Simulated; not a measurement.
# TiMoC2: properties of a relaxed candidate, part 3 of 3

The task, for TiMoC2: see whether it has a gap, which orbitals make up the states near it and how charge is shared, tighten the relaxation, compute its phonons and get its elastic tensor.

DFT PBE, scalar-relativistic, plane waves, PAW.

## Step 4: Linear response at Γ

The input, input.yaml:

```yaml
crystal:
  lattice:
    - [1.5294540327, 0.8830306992, 5.046903486]
    - [-1.5294540327, 0.8830306992, 5.046903486]
    - [0.0, -1.7660613933, 5.0469034869]
  atoms:
    - { symbol: Ti, position: [0.0, 0.0, 0.0] }
    - { symbol: Mo, position: [0.5, 0.5, 0.5] }
    - { symbol: C, position: [0.7489055657, 0.7489055657, 0.7489055657] }
    - { symbol: C, position: [0.2510944343, 0.2510944343, 0.2510944343] }
basis:
  ecutwfc: 420
kpoints:
  mp_grid: { grid: [18, 18, 18] }
hamiltonian:
  xc: pbe
scf:
  occupations: { method: fermi_dirac, width: 0.15 }
output:
  eigenvalues: true
phonons:
  method: dfpt
  eigenvectors: true
```

Started as:

```bash
$ dft run input.yaml --threads 1 --pin off --max-ram 2560MiB --backend cpu --events-out ev --progress --plain --runs-dir out
```

The program printed:

```text
Warning: RAYON_NUM_THREADS=1 ignored (pool sized by the plan → 1); use --threads N
band count auto-derived: 22 (N_el = 34.0; filled up to band 17; 21 by the electrons, moments and atoms)
Engine: dft, x86_64-unknown-linux-gnu
Pseudopotentials: kind: paw
Pseudopotential: Ti, paw, valence charge 12, recommended cutoff 420 eV (normal), Ti.paw
Pseudopotential: Mo, paw, valence charge 14, recommended cutoff 420 eV (normal), Mo.paw
Pseudopotential: C, paw, valence charge 4, recommended cutoff 420 eV (normal), C.paw
Functional definition: PBE
  parameter kappa = 0.804
  parameter beta = 0.06672455060314922
  exchange = pbe_x(kappa = kappa, mu = beta*pi^2/3)
  correlation = pbe_c(beta = beta)
Crystal: 4 atoms, lattice volume = 40.897 Å³
Basis set: ecut = 420 eV, 803 PW (Γ), exchange–correlation on 72×72×72 points (8 copies of the dense FFT grid, shifted against one another)
Bands: 22, of which v1, the nominal top of the filled ones, is band 17 counted from 1 (16 counted from 0)
Symmetry: 12 space group operations
k-points: 1550 of 5832 (irreducible under 2 space group operations, time reversal used)
Non-local potential: Ti, projectors of the file, l = 0: 3, l = 1: 2, l = 2: 3, l = 3: 1
Non-local potential: Mo, projectors of the file, l = 0: 3, l = 1: 2, l = 2: 2, l = 3: 1
Non-local potential: C, projectors of the file, l = 0: 2, l = 1: 2, l = 2: 1
PAW form: soft (Blöchl's): semilocal exchange-correlation on the pseudo side does not see the compensation charge
PAW one-centre angular grid: Ti, 590 points (default); XC on 64 Gauss nodes
PAW one-centre angular grid: Mo, 590 points (default); XC on 64 Gauss nodes
PAW one-centre angular grid: C, 110 points (default); XC on 64 Gauss nodes
Initial density: superposition of atomic densities (neutral atoms: chi_scale 0, normalization atom), corrected by the library's trained network
Initial wavefunctions: pseudopotential atomic-orbital guess
Functional: x = pbe(κ = 0.804, μ = 0.2195149727645171), c = pbe(β = 0.06672455060314922)
SCF iter   1: F=—  HF=-7959.375697 eV  |F-HF|=—  |Δ(HF+E_count)|=         —  Δρ=7.88e-3  dr2=3.73e-2  ethr=1.77e-3  ⟨swp⟩=5.0  Hψ=320034  notcnv=0  defer=20
automatic band count: the SCF goes on with 27 bands, as 22 were too few: they end inside the smearing window of the response
preconditioner: auto → Kerker (q_TF=auto, 2.646 Å⁻¹)  [metal: Δε(μ)=0.003 eV  Ē_g=9.496 eV  σ=0.150 eV  W_gap=0.00  n_scr=16 (ndim 8)  ℏωp=24.6 eV  f_vac=0.000  D(μ)=1.38/eV (n_scr^D=8)]
SCF iter   2: F=—  HF=-7959.372524 eV  |F-HF|=—  |Δ(HF+E_count)|=   3.17e-3  Δρ=4.28e-3  dr2=1.26e-2  ethr=1.10e-4  ⟨swp⟩=1.0  Hψ=54257  notcnv=0  defer=13
SCF iter   3: F=—  HF=-7959.371127 eV  |F-HF|=—  |Δ(HF+E_count)|=   1.40e-3  Δρ=4.51e-4  dr2=1.01e-4  ethr=3.69e-5  ⟨swp⟩=1.0  Hψ=41626  notcnv=0  defer=13
SCF iter   4: F=—  HF=-7959.371118 eV  |F-HF|=—  |Δ(HF+E_count)|=   9.21e-6  Δρ=8.86e-5  dr2=5.41e-6  ethr=2.98e-7  ⟨swp⟩=2.4  Hψ=60054  notcnv=0  defer=13
SCF iter   5: F=—  HF=-7959.371119 eV  |F-HF|=—  |Δ(HF+E_count)|=   3.42e-7  Δρ=1.69e-5  dr2=5.79e-8  ethr=1.59e-8  ⟨swp⟩=1.1  Hψ=42416  notcnv=0  defer=13
SCF iter   6: F=—  HF=-7959.371118 eV  |F-HF|=—  |Δ(HF+E_count)|=   6.47e-7  Δρ=3.62e-6  dr2=7.14e-9  ethr=1.70e-10  ⟨swp⟩=2.1  Hψ=61664  notcnv=0  defer=13
SCF iter   7: F=—  HF=-7959.371118 eV  |F-HF|=—  |Δ(HF+E_count)|=  6.73e-11  Δρ=6.50e-7  dr2=1.20e-10  ethr=2.10e-11  ⟨swp⟩=1.0  Hψ=41626  notcnv=0  defer=13
SCF iter   8: F=-7959.371118 eV  HF=-7959.371118 eV  |F-HF|=0.00e0  |Δ(HF+E_count)|=  3.46e-11  Δρ=1.05e-7  dr2=3.47e-12  ethr=1.00e-12  ⟨swp⟩=5.8  Hψ=149522  notcnv=0
SCF 1 converged in 8 iterations: F = -7959.371118 eV  dr2 = 3.47e-12
DFPT response loops at Γ: preconditioner auto → Kerker (q_TF=auto, 2.646 Å⁻¹) (partly filled bands, converged f_vac=0.000); β = 1.00, the filter's whole step (`scf.mixing.beta` (0.50) is not read by the response loops under this deck's `scf.mixing.preconditioner`; to damp them name `kerker` or `kerker_dos`, under which they read `scf.mixing.beta`, and type it under 1.00, their step now; both keys bind the ground state too); Broyden in place of MSR1
the response loops of the zone centre start from zero, take more passes and end by a threshold: the memory limit or budget leaves too little room for the subspace of the ground state's own states beside the solves, or none could be made (phonons.method)
```

Run time: 34 min. Hardware: 1 thread of Intel Xeon at 2.50GHz (Skylake/Cascade Lake), shared host.

Time ran out before the run ended; nothing from it is used below.

## Step 5: Strained cells: the elastic tensor

Edit input.yaml of step 4 so:

```diff
@@ -19,5 +19,8 @@
 output:
+  forces: true
+  stress: true
   eigenvalues: true
-phonons:
-  method: dfpt
-  eigenvectors: true
+elastic:
+  mode: relaxed_ion
+  amplitude: 0.005
+  stencil: two_point
```

Started as:

```bash
$ dft run input.yaml --threads 1 --pin off --max-ram 2560MiB --backend cpu --events-out ev --progress --plain --runs-dir out
```

The program printed:

```text
Warning: RAYON_NUM_THREADS=1 ignored (pool sized by the plan → 1); use --threads N
band count auto-derived: 24 (N_el = 34.0; filled up to band 17; 21 by the electrons, moments and atoms)
[... 10 set-up lines as earlier in the session ...]
Crystal: 4 atoms, lattice volume = 40.897 Å³
Basis set: ecut = 420 eV, 803 PW (Γ), exchange–correlation on 72×72×72 points (8 copies of the dense FFT grid, shifted against one another)
Bands: 24, of which v1, the nominal top of the filled ones, is band 17 counted from 1 (16 counted from 0)
[... 2 set-up lines as earlier in the session ...]
k-points: 580 of 5832
[... 10 set-up lines as earlier in the session ...]
SCF iter   1: F=—  HF=-7959.375334 eV  |F-HF|=—  |Δ(HF+E_count)|=         —  Δρ=7.86e-3  dr2=3.69e-2  ethr=1.77e-3  ⟨swp⟩=5.0  Hψ=56853  notcnv=0
preconditioner: auto → Kerker (q_TF=auto, 2.646 Å⁻¹)  [metal: Δε(μ)=0.003 eV  Ē_g=7.991 eV  σ=0.150 eV  W_gap=0.00  n_scr=16 (ndim 8)  ℏωp=24.6 eV  f_vac=0.000  D(μ)=1.38/eV (n_scr^D=8)]
SCF iter   2: F=—  HF=-7959.372425 eV  |F-HF|=—  |Δ(HF+E_count)|=   2.91e-3  Δρ=4.17e-3  dr2=1.17e-2  ethr=1.09e-4  ⟨swp⟩=1.0  Hψ=18560  notcnv=0
SCF iter   3: F=—  HF=-7959.371148 eV  |F-HF|=—  |Δ(HF+E_count)|=   1.28e-3  Δρ=4.30e-4  dr2=5.66e-5  ethr=3.44e-5  ⟨swp⟩=1.2  Hψ=14118  notcnv=0
SCF iter   4: F=—  HF=-7959.371118 eV  |F-HF|=—  |Δ(HF+E_count)|=   2.96e-5  Δρ=1.22e-4  dr2=1.21e-5  ethr=1.67e-7  ⟨swp⟩=2.0  Hψ=21924  notcnv=0
SCF iter   5: F=—  HF=-7959.371118 eV  |F-HF|=—  |Δ(HF+E_count)|=   1.24e-7  Δρ=2.29e-5  dr2=1.00e-7  ethr=3.56e-8  ⟨swp⟩=1.3  Hψ=14342  notcnv=0
SCF iter   6: F=—  HF=-7959.371118 eV  |F-HF|=—  |Δ(HF+E_count)|=   3.56e-7  Δρ=5.17e-6  dr2=1.35e-8  ethr=2.95e-10  ⟨swp⟩=2.2  Hψ=19559  notcnv=0
SCF iter   7: F=—  HF=-7959.371118 eV  |F-HF|=—  |Δ(HF+E_count)|=  2.16e-10  Δρ=9.18e-7  dr2=2.80e-10  ethr=3.97e-11  ⟨swp⟩=2.0  Hψ=18690  notcnv=0
SCF iter   8: F=—  HF=-7959.371118 eV  |F-HF|=—  |Δ(HF+E_count)|=  4.46e-11  Δρ=1.91e-7  dr2=1.60e-11  ethr=8.23e-13 (applied; sched 1.00e-12)  ⟨swp⟩=2.4  Hψ=22123  notcnv=0
SCF iter   9: F=—  HF=-7959.371118 eV  |F-HF|=—  |Δ(HF+E_count)|=  1.82e-12  Δρ=3.44e-8  dr2=4.14e-13  ethr=4.72e-14 (applied; sched 1.00e-12)  ⟨swp⟩=2.4  Hψ=22771  notcnv=0
SCF iter  10: F=-7959.371118 eV  HF=-7959.371118 eV  |F-HF|=3.64e-12  |Δ(HF+E_count)|=  2.73e-12  Δρ=6.15e-9  dr2=2.42e-14  ethr=1.00e-12  ⟨swp⟩=4.0  Hψ=40339  notcnv=0
SCF 1 converged in 10 iterations: F = -7959.371118 eV  dr2 = 2.42e-14
Crystal: 4 atoms, lattice volume = 40.692 Å³
Basis set: ecut = 420 eV, 799 PW (Γ), exchange–correlation on 72×72×72 points (8 copies of the dense FFT grid, shifted against one another)
Symmetry: 4 space group operations
k-points: 1550 of 5832
[... 2 set-up lines as earlier in the session ...]
iter 1 solved again at ethr=1.08e-4 eV; its pass at ethr=3.10e-3 eV (dr2=3.66e-2 eV) is discarded
SCF iter   1: F=—  HF=-7959.381467 eV  |F-HF|=—  |Δ(HF+E_count)|=         —  Δρ=1.10e-2  dr2=3.68e-2  ethr=1.08e-4  ⟨swp⟩=1.0  Hψ=191129  notcnv=0
preconditioner: auto → Kerker (q_TF=auto, 2.648 Å⁻¹)  [metal: Δε(μ)=0.001 eV  Ē_g=8.062 eV  σ=0.150 eV  W_gap=0.00  n_scr=16 (ndim 8)  ℏωp=24.7 eV  f_vac=0.000  D(μ)=1.37/eV (n_scr^D=8)]
SCF iter   2: F=—  HF=-7959.371968 eV  |F-HF|=—  |Δ(HF+E_count)|=   9.50e-3  Δρ=5.19e-3  dr2=8.31e-3  ethr=1.08e-4  ⟨swp⟩=2.1  Hψ=53505  notcnv=0
SCF iter   3: F=—  HF=-7959.369315 eV  |F-HF|=—  |Δ(HF+E_count)|=   2.65e-3  Δρ=5.33e-4  dr2=1.41e-4  ethr=2.44e-5  ⟨swp⟩=2.0  Hψ=63391  notcnv=0
SCF iter   4: F=—  HF=-7959.369305 eV  |F-HF|=—  |Δ(HF+E_count)|=   9.58e-6  Δρ=9.74e-5  dr2=3.48e-6  ethr=4.15e-7  ⟨swp⟩=2.6  Hψ=64478  notcnv=0
SCF iter   5: F=—  HF=-7959.369287 eV  |F-HF|=—  |Δ(HF+E_count)|=   1.83e-5  Δρ=2.21e-5  dr2=1.68e-7  ethr=1.02e-8  ⟨swp⟩=2.6  Hψ=64771  notcnv=0
SCF iter   6: F=—  HF=-7959.369287 eV  |F-HF|=—  |Δ(HF+E_count)|=   1.01e-8  Δρ=4.11e-6  dr2=6.98e-9  ethr=4.94e-10  ⟨swp⟩=2.3  Hψ=59456  notcnv=0
SCF iter   7: F=—  HF=-7959.369287 eV  |F-HF|=—  |Δ(HF+E_count)|=  1.85e-10  Δρ=8.39e-7  dr2=3.85e-10  ethr=2.05e-11  ⟨swp⟩=2.4  Hψ=59274  notcnv=0
SCF iter   8: F=—  HF=-7959.369287 eV  |F-HF|=—  |Δ(HF+E_count)|=  1.27e-11  Δρ=1.63e-7  dr2=1.30e-11  ethr=1.13e-12  ⟨swp⟩=1.9  Hψ=49517  notcnv=0
SCF iter   9: F=—  HF=-7959.369287 eV  |F-HF|=—  |Δ(HF+E_count)|=    0.00e0  Δρ=4.05e-8  dr2=1.30e-12  ethr=3.83e-14 (applied; sched 1.00e-12)  ⟨swp⟩=2.2  Hψ=53953  notcnv=0
SCF iter  10: F=-7959.369287 eV  HF=-7959.369287 eV  |F-HF|=0.00e0  |Δ(HF+E_count)|=  3.64e-12  Δρ=9.50e-9  dr2=6.40e-14  ethr=1.00e-12  ⟨swp⟩=2.7  Hψ=123329  notcnv=0
SCF 2 converged in 10 iterations: F = -7959.369287 eV  dr2 = 6.40e-14
relax step   1: F+E_penalty+E_count = -7959.36928686 eV  Δ(F+E_penalty+E_count) = +0.000e0 eV  max|allowed force component| = 1.656e-2 eV/Å  Δτ_max = 0.0000 Å  (10 SCF iters, accepted)
[... 1 set-up line as earlier in the session ...]
iter 1 solved again at ethr=2.31e-8 eV; its pass at ethr=3.10e-3 eV (dr2=7.87e-6 eV) is discarded
SCF iter   1: F=—  HF=-7959.369319 eV  |F-HF|=—  |Δ(HF+E_count)|=         —  Δρ=9.53e-5  dr2=8.13e-6  ethr=2.31e-8  ⟨swp⟩=1.0  Hψ=174745  notcnv=0
preconditioner: auto → Kerker (q_TF=auto, 2.648 Å⁻¹)  [metal: Δε(μ)=0.002 eV  Ē_g=8.002 eV  σ=0.150 eV  W_gap=0.00  n_scr=16 (ndim 8)  ℏωp=24.7 eV  f_vac=0.000  D(μ)=1.39/eV (n_scr^D=8)]
SCF iter   2: F=—  HF=-7959.369304 eV  |F-HF|=—  |Δ(HF+E_count)|=   1.52e-5  Δρ=5.58e-5  dr2=3.28e-6  ethr=2.31e-8  ⟨swp⟩=1.0  Hψ=37200  notcnv=0
SCF iter   3: F=—  HF=-7959.369301 eV  |F-HF|=—  |Δ(HF+E_count)|=   2.86e-6  Δρ=7.24e-6  dr2=4.03e-8  ethr=9.63e-9  ⟨swp⟩=2.1  Hψ=46802  notcnv=0
SCF iter   4: F=—  HF=-7959.369301 eV  |F-HF|=—  |Δ(HF+E_count)|=   8.09e-9  Δρ=1.18e-6  dr2=7.45e-10  ethr=1.19e-10  ⟨swp⟩=2.5  Hψ=54129  notcnv=0
SCF iter   5: F=—  HF=-7959.369301 eV  |F-HF|=—  |Δ(HF+E_count)|=  1.44e-10  Δρ=3.59e-7  dr2=7.40e-11  ethr=2.19e-12  ⟨swp⟩=2.6  Hψ=56948  notcnv=0
SCF iter   6: F=—  HF=-7959.369301 eV  |F-HF|=—  |Δ(HF+E_count)|=  5.46e-12  Δρ=6.55e-8  dr2=1.57e-12  ethr=2.18e-13 (applied; sched 1.00e-12)  ⟨swp⟩=2.0  Hψ=46232  notcnv=0
SCF iter   7: F=-7959.369301 eV  HF=-7959.369301 eV  |F-HF|=1.82e-12  |Δ(HF+E_count)|=  3.64e-12  Δρ=1.46e-8  dr2=6.19e-14  ethr=1.00e-12  ⟨swp⟩=4.2  Hψ=113754  notcnv=0
SCF 3 converged in 7 iterations: F = -7959.369301 eV  dr2 = 6.19e-14
relax step   2: F+E_penalty+E_count = -7959.36930079 eV  Δ(F+E_penalty+E_count) = -1.393e-5 eV  max|allowed force component| = 2.339e-3 eV/Å  Δτ_max = 0.0007 Å  (7 SCF iters, accepted)
SCF iter   1: F=—  HF=-7959.369319 eV  |F-HF|=—  |Δ(HF+E_count)|=         —  Δρ=2.32e-5  dr2=3.54e-7  ethr=1.33e-8  ⟨swp⟩=7.7  Hψ=133319  notcnv=0
SCF iter   2: F=—  HF=-7959.369301 eV  |F-HF|=—  |Δ(HF+E_count)|=   1.74e-5  Δρ=1.34e-5  dr2=1.39e-7  ethr=1.04e-9  ⟨swp⟩=1.0  Hψ=49600  notcnv=0
SCF iter   3: F=—  HF=-7959.369301 eV  |F-HF|=—  |Δ(HF+E_count)|=   3.30e-8  Δρ=1.88e-6  dr2=1.65e-9  ethr=4.10e-10  ⟨swp⟩=2.0  Hψ=47964  notcnv=0
SCF iter   4: F=—  HF=-7959.369301 eV  |F-HF|=—  |Δ(HF+E_count)|=  2.53e-10  Δρ=2.94e-7  dr2=7.30e-11  ethr=4.84e-12  ⟨swp⟩=2.6  Hψ=59248  notcnv=0
SCF iter   5: F=—  HF=-7959.369301 eV  |F-HF|=—  |Δ(HF+E_count)|=  1.46e-11  Δρ=8.05e-8  dr2=3.36e-12  ethr=2.15e-13 (applied; sched 1.00e-12)  ⟨swp⟩=2.4  Hψ=48116  notcnv=0
SCF iter   6: F=—  HF=-7959.369301 eV  |F-HF|=—  |Δ(HF+E_count)|=  3.64e-12  Δρ=1.84e-8  dr2=1.73e-13  ethr=9.89e-15 (applied; sched 1.00e-12)  ⟨swp⟩=2.2  Hψ=49247  notcnv=0
SCF iter   7: F=-7959.369301 eV  HF=-7959.369301 eV  |F-HF|=0.00e0  |Δ(HF+E_count)|=  1.82e-12  Δρ=4.09e-9  dr2=5.19e-15  ethr=1.00e-12  ⟨swp⟩=4.0  Hψ=105760  notcnv=0
SCF 4 converged in 7 iterations: F = -7959.369301 eV  dr2 = 5.19e-15
relax step   3: F+E_penalty+E_count = -7959.36930132 eV  Δ(F+E_penalty+E_count) = -5.314e-7 eV  max|allowed force component| = 3.294e-4 eV/Å  Δτ_max = 0.0002 Å  (7 SCF iters, accepted)
[... 15 lines left out ...]
relax step   4: F+E_penalty+E_count = -7959.36930133 eV  Δ(F+E_penalty+E_count) = -7.791e-9 eV  max|allowed force component| = 4.667e-6 eV/Å  Δτ_max = 0.0000 Å  (10 SCF iters, accepted)
iter 1 solved again at ethr=1.00e-12 eV; its pass at ethr=3.10e-3 eV (dr2=1.81e-11 eV) is discarded
SCF iter   1: F=—  HF=-7959.369318 eV  |F-HF|=—  |Δ(HF+E_count)|=         —  Δρ=4.50e-7  dr2=1.91e-11  ethr=1.00e-12  ⟨swp⟩=2.6  Hψ=203324  notcnv=0
SCF iter   2: F=—  HF=-7959.369301 eV  |F-HF|=—  |Δ(HF+E_count)|=   1.71e-5  Δρ=1.98e-7  dr2=3.17e-12  ethr=5.62e-14 (applied; sched 1.00e-12)  ⟨swp⟩=3.0  Hψ=83510  notcnv=0
SCF iter   3: F=—  HF=-7959.369301 eV  |F-HF|=—  |Δ(HF+E_count)|=  5.46e-12  Δρ=1.36e-7  dr2=1.53e-12  ethr=9.31e-15 (applied; sched 1.00e-12)  ⟨swp⟩=1.0  Hψ=37213  notcnv=0
SCF iter   4: F=—  HF=-7959.369301 eV  |F-HF|=—  |Δ(HF+E_count)|=  4.55e-12  Δρ=7.03e-8  dr2=4.56e-13  ethr=4.50e-15 (applied; sched 1.00e-12)  ⟨swp⟩=2.0  Hψ=44573  notcnv=0
SCF iter   5: F=—  HF=-7959.369301 eV  |F-HF|=—  |Δ(HF+E_count)|=  1.82e-12  Δρ=5.83e-8  dr2=3.19e-13  ethr=1.34e-15 (applied; sched 1.00e-12)  ⟨swp⟩=1.0  Hψ=37200  notcnv=0
SCF iter   6: F=—  HF=-7959.369301 eV  |F-HF|=—  |Δ(HF+E_count)|=  2.73e-12  Δρ=4.92e-8  dr2=2.28e-13  ethr=9.39e-16 (applied; sched 1.00e-12)  ⟨swp⟩=1.0  Hψ=37200  notcnv=0
iter 7 did not close the SCF: its close was put off for the readings that it lacked (scf_convergence_deferred on its scf_iter line)
SCF iter   7: F=-7959.369301 eV  HF=-7959.369301 eV  |F-HF|=0.00e0  |Δ(HF+E_count)|=    0.00e0  Δρ=3.08e-8  dr2=8.94e-14  ethr=6.70e-16 (applied; sched 1.00e-12)  ⟨swp⟩=1.0  Hψ=37200  notcnv=0
iter 8 did not close the SCF: its close was put off for the readings that it lacked (scf_convergence_deferred on its scf_iter line)
SCF iter   8: F=-7959.369301 eV  HF=-7959.369301 eV  |F-HF|=1.82e-12  |Δ(HF+E_count)|=    0.00e0  Δρ=1.58e-8  dr2=2.37e-14  ethr=2.94e-16 (applied; sched 1.00e-12)  ⟨swp⟩=1.0  Hψ=37265  notcnv=0
iter 9 did not close the SCF: its close was put off for the readings that it lacked (scf_convergence_deferred on its scf_iter line)
SCF iter   9: F=-7959.369301 eV  HF=-7959.369301 eV  |F-HF|=9.09e-13  |Δ(HF+E_count)|=  1.82e-12  Δρ=9.80e-9  dr2=9.14e-15  ethr=2.94e-16 (applied; sched 1.00e-12)  ⟨swp⟩=1.0  Hψ=37200  notcnv=0
iter 10 did not close the SCF: its close was put off for the readings that it lacked (scf_convergence_deferred on its scf_iter line)
SCF iter  10: F=-7959.369301 eV  HF=-7959.369301 eV  |F-HF|=3.64e-12  |Δ(HF+E_count)|=    0.00e0  Δρ=1.59e-10  dr2=5.49e-18  ethr=2.94e-16 (applied; sched 1.00e-12)  ⟨swp⟩=1.0  Hψ=37200  notcnv=0
SCF iter  11: F=-7959.369301 eV  HF=-7959.369301 eV  |F-HF|=4.55e-12  |Δ(HF+E_count)|=  2.73e-12  Δρ=6.26e-11  dr2=2.69e-18  ethr=1.00e-12  ⟨swp⟩=1.0  Hψ=80633  notcnv=0
SCF 6 converged in 11 iterations: F = -7959.369301 eV  dr2 = 2.69e-18
Crystal: 4 atoms, lattice volume = 41.101 Å³
Basis set: ecut = 420 eV, 811 PW (Γ), exchange–correlation on 72×72×72 points (8 copies of the dense FFT grid, shifted against one another)
iter 1 solved again at ethr=1.12e-4 eV; its pass at ethr=3.10e-3 eV (dr2=3.80e-2 eV) is discarded
SCF iter   1: F=—  HF=-7959.381628 eV  |F-HF|=—  |Δ(HF+E_count)|=         —  Δρ=1.10e-2  dr2=3.79e-2  ethr=1.12e-4  ⟨swp⟩=1.0  Hψ=189823  notcnv=0
preconditioner: auto → Kerker (q_TF=auto, 2.643 Å⁻¹)  [metal: Δε(μ)=0.002 eV  Ē_g=7.871 eV  σ=0.150 eV  W_gap=0.00  n_scr=16 (ndim 8)  ℏωp=24.6 eV  f_vac=0.000  D(μ)=1.44/eV (n_scr^D=16)]
SCF iter   2: F=—  HF=-7959.372009 eV  |F-HF|=—  |Δ(HF+E_count)|=   9.62e-3  Δρ=5.16e-3  dr2=8.41e-3  ethr=1.12e-4  ⟨swp⟩=2.0  Hψ=46784  notcnv=0
SCF iter   3: F=—  HF=-7959.369365 eV  |F-HF|=—  |Δ(HF+E_count)|=   2.64e-3  Δρ=5.51e-4  dr2=1.56e-4  ethr=2.47e-5  ⟨swp⟩=2.0  Hψ=63378  notcnv=0
SCF iter   4: F=—  HF=-7959.369352 eV  |F-HF|=—  |Δ(HF+E_count)|=   1.26e-5  Δρ=1.04e-4  dr2=3.94e-6  ethr=4.60e-7  ⟨swp⟩=2.6  Hψ=63819  notcnv=0
SCF iter   5: F=—  HF=-7959.369334 eV  |F-HF|=—  |Δ(HF+E_count)|=   1.79e-5  Δρ=2.42e-5  dr2=2.19e-7  ethr=1.16e-8  ⟨swp⟩=2.7  Hψ=64099  notcnv=0
SCF iter   6: F=—  HF=-7959.369334 eV  |F-HF|=—  |Δ(HF+E_count)|=   2.65e-7  Δρ=4.52e-6  dr2=9.20e-9  ethr=6.44e-10  ⟨swp⟩=2.2  Hψ=58855  notcnv=0
SCF iter   7: F=—  HF=-7959.369334 eV  |F-HF|=—  |Δ(HF+E_count)|=  4.55e-11  Δρ=9.30e-7  dr2=5.00e-10  ethr=2.71e-11  ⟨swp⟩=2.5  Hψ=55429  notcnv=0
SCF iter   8: F=—  HF=-7959.369334 eV  |F-HF|=—  |Δ(HF+E_count)|=  1.82e-11  Δρ=1.90e-7  dr2=1.87e-11  ethr=1.47e-12  ⟨swp⟩=2.0  Hψ=49210  notcnv=0
SCF iter   9: F=—  HF=-7959.369334 eV  |F-HF|=—  |Δ(HF+E_count)|=  3.64e-12  Δρ=4.57e-8  dr2=1.60e-12  ethr=5.49e-14 (applied; sched 1.00e-12)  ⟨swp⟩=2.2  Hψ=53736  notcnv=0
SCF iter  10: F=-7959.369334 eV  HF=-7959.369334 eV  |F-HF|=9.09e-13  |Δ(HF+E_count)|=    0.00e0  Δρ=1.07e-8  dr2=8.23e-14  ethr=1.00e-12  ⟨swp⟩=2.9  Hψ=127644  notcnv=0
SCF 7 converged in 10 iterations: F = -7959.369334 eV  dr2 = 8.23e-14
relax step   1: F+E_penalty+E_count = -7959.36933414 eV  Δ(F+E_penalty+E_count) = +0.000e0 eV  max|allowed force component| = 1.628e-2 eV/Å  Δτ_max = 0.0000 Å  (10 SCF iters, accepted)
iter 1 solved again at ethr=2.87e-8 eV; its pass at ethr=3.10e-3 eV (dr2=9.77e-6 eV) is discarded
SCF iter   1: F=—  HF=-7959.369367 eV  |F-HF|=—  |Δ(HF+E_count)|=         —  Δρ=1.08e-4  dr2=1.01e-5  ethr=2.87e-8  ⟨swp⟩=1.0  Hψ=174611  notcnv=0
preconditioner: auto → Kerker (q_TF=auto, 2.643 Å⁻¹)  [metal: Δε(μ)=0.001 eV  Ē_g=7.931 eV  σ=0.150 eV  W_gap=0.00  n_scr=16 (ndim 8)  ℏωp=24.6 eV  f_vac=0.000  D(μ)=1.42/eV (n_scr^D=10)]
SCF iter   2: F=—  HF=-7959.369351 eV  |F-HF|=—  |Δ(HF+E_count)|=   1.57e-5  Δρ=6.31e-5  dr2=4.03e-6  ethr=2.87e-8  ⟨swp⟩=1.0  Hψ=37200  notcnv=0
SCF iter   3: F=—  HF=-7959.369349 eV  |F-HF|=—  |Δ(HF+E_count)|=   2.69e-6  Δρ=8.35e-6  dr2=5.43e-8  ethr=1.18e-8  ⟨swp⟩=2.2  Hψ=47501  notcnv=0
SCF iter   4: F=—  HF=-7959.369348 eV  |F-HF|=—  |Δ(HF+E_count)|=   4.81e-7  Δρ=1.40e-6  dr2=9.37e-10  ethr=1.60e-10  ⟨swp⟩=2.5  Hψ=54011  notcnv=0
SCF iter   5: F=—  HF=-7959.369348 eV  |F-HF|=—  |Δ(HF+E_count)|=  1.56e-10  Δρ=4.26e-7  dr2=1.12e-10  ethr=2.76e-12  ⟨swp⟩=2.6  Hψ=59496  notcnv=0
SCF iter   6: F=—  HF=-7959.369348 eV  |F-HF|=—  |Δ(HF+E_count)|=  1.64e-11  Δρ=9.02e-8  dr2=3.00e-12  ethr=3.29e-13 (applied; sched 1.00e-12)  ⟨swp⟩=2.2  Hψ=47682  notcnv=0
SCF iter   7: F=—  HF=-7959.369348 eV  |F-HF|=—  |Δ(HF+E_count)|=    0.00e0  Δρ=2.03e-8  dr2=1.26e-13  ethr=8.81e-15 (applied; sched 1.00e-12)  ⟨swp⟩=2.0  Hψ=54836  notcnv=0
```

Run time: 20 min. Hardware: 1 thread of Intel Xeon at 2.50GHz (Skylake/Cascade Lake), shared host.

It was stopped at the time limit.

## Step 6: Outcome

This closing draws on all 3 parts.

```
                 quantity                          value
                      gap                   none (metal)
states at the Fermi level           1.34 per eV per cell
            Bader charges  Ti +1.70, Mo +1.44, C -1.57 e
```

In words: Bands cross the Fermi level: a metal at this level of theory. Of the projected weight within 0.25 eV of the Fermi level, the largest part is Mo 4d (46 %) and Ti 3d (26 %). Charge transfer between the atoms is strong (Bader charges up to 1.7 e).
